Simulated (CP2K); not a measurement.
Runs of CP2K 2026.2 on CuCl2. The structure is tetragonal, space group I4/mmm (No. 139). The conventional cell has a = 4.510 Å, b = 4.510 Å, c = 13.720 Å, α = 90.00°, β = 90.00°, γ = 90.00°. Cu (site symmetry 4/mmm) has 4 Cl at 2.25 Å as nearest neighbours. Cl (site symmetry mmm) has 2 Cu at 2.25 Å as nearest neighbours. Measurements of this composition are mostly on another form, of space group No. 12.

```csv
task,level,potentials or basis,smearing,EPS_DEFAULT,NGRIDS,points a segment of the path (NPOINTS),bands added on the path,CUTOFF of the grids,gap on the mesh (eV),pressure (GPa)
band structure,TASK,"POTENTIAL_UZH Cu GTH-SCAN-q11, Cl GTH-SCAN-q7; TZVP-MOLOPT-SCAN-GTH basis",fermi-dirac 0.1 eV,1.0E-9,4,10,4,675 Ry,none,1.0
band structure,r2SCAN,"POTENTIAL_UZH Cu GTH-SCAN-q11, Cl GTH-SCAN-q7; TZVP-MOLOPT-SCAN-GTH basis",fermi-dirac 0.1 eV,1.0E-10,5,10,2,675 Ry,none,-0.2
single point,PBEsol,"POTENTIAL_UZH Cu GTH-PBE-q11, Cl GTH-PBE-q7; TZVP-MOLOPT-PBE-GTH basis",fermi-dirac 0.05 eV,1.0E-10,4,-,-,450 Ry,none,(a)
band structure,SCAN,"POTENTIAL_UZH Cu GTH-SCAN-q11, Cl GTH-SCAN-q7; TZVP-MOLOPT-SCAN-GTH basis",fermi-dirac 0.01 eV,1.0E-10,4,8,2,675 Ry,none,-0.2
```

Alike in all rows: no spin polarisation; cell as given; k mesh 8 × 8 × 8.

Q: Fill in the values left out.

A: (a) -0.6.

Caveats: the basis of atomic orbitals isn't converged, which shifts pressures, moduli and gaps; an odd number of electrons without spin polarisation forces a metal; a magnetic or distorted state may lie lower; the run has no spin polarisation; semilocal functionals often make such compounds metallic where correlation or magnetic order opens a gap, which also shifts bond lengths; the potentials were made for another functional, which shifts forces and pressure (some runs).

A gap of «none» marks a metal or a gap under the smearing width.

Wall times with 3 atoms in the input: PBEsol single point, 65 s; TASK band structure, 2.1 min; r2SCAN band structure, 2.3 min; SCAN band structure, 5.9 min. They ran on one thread of Arm Neoverse V2. Launch command of the longest: `OMP_NUM_THREADS=1 cp2k.psmp -i cucl2_bands.inp -o cucl2_bands.out`. The times give a sense of scale, and aren't a controlled comparison. The hosts were shared, so the times are rough.
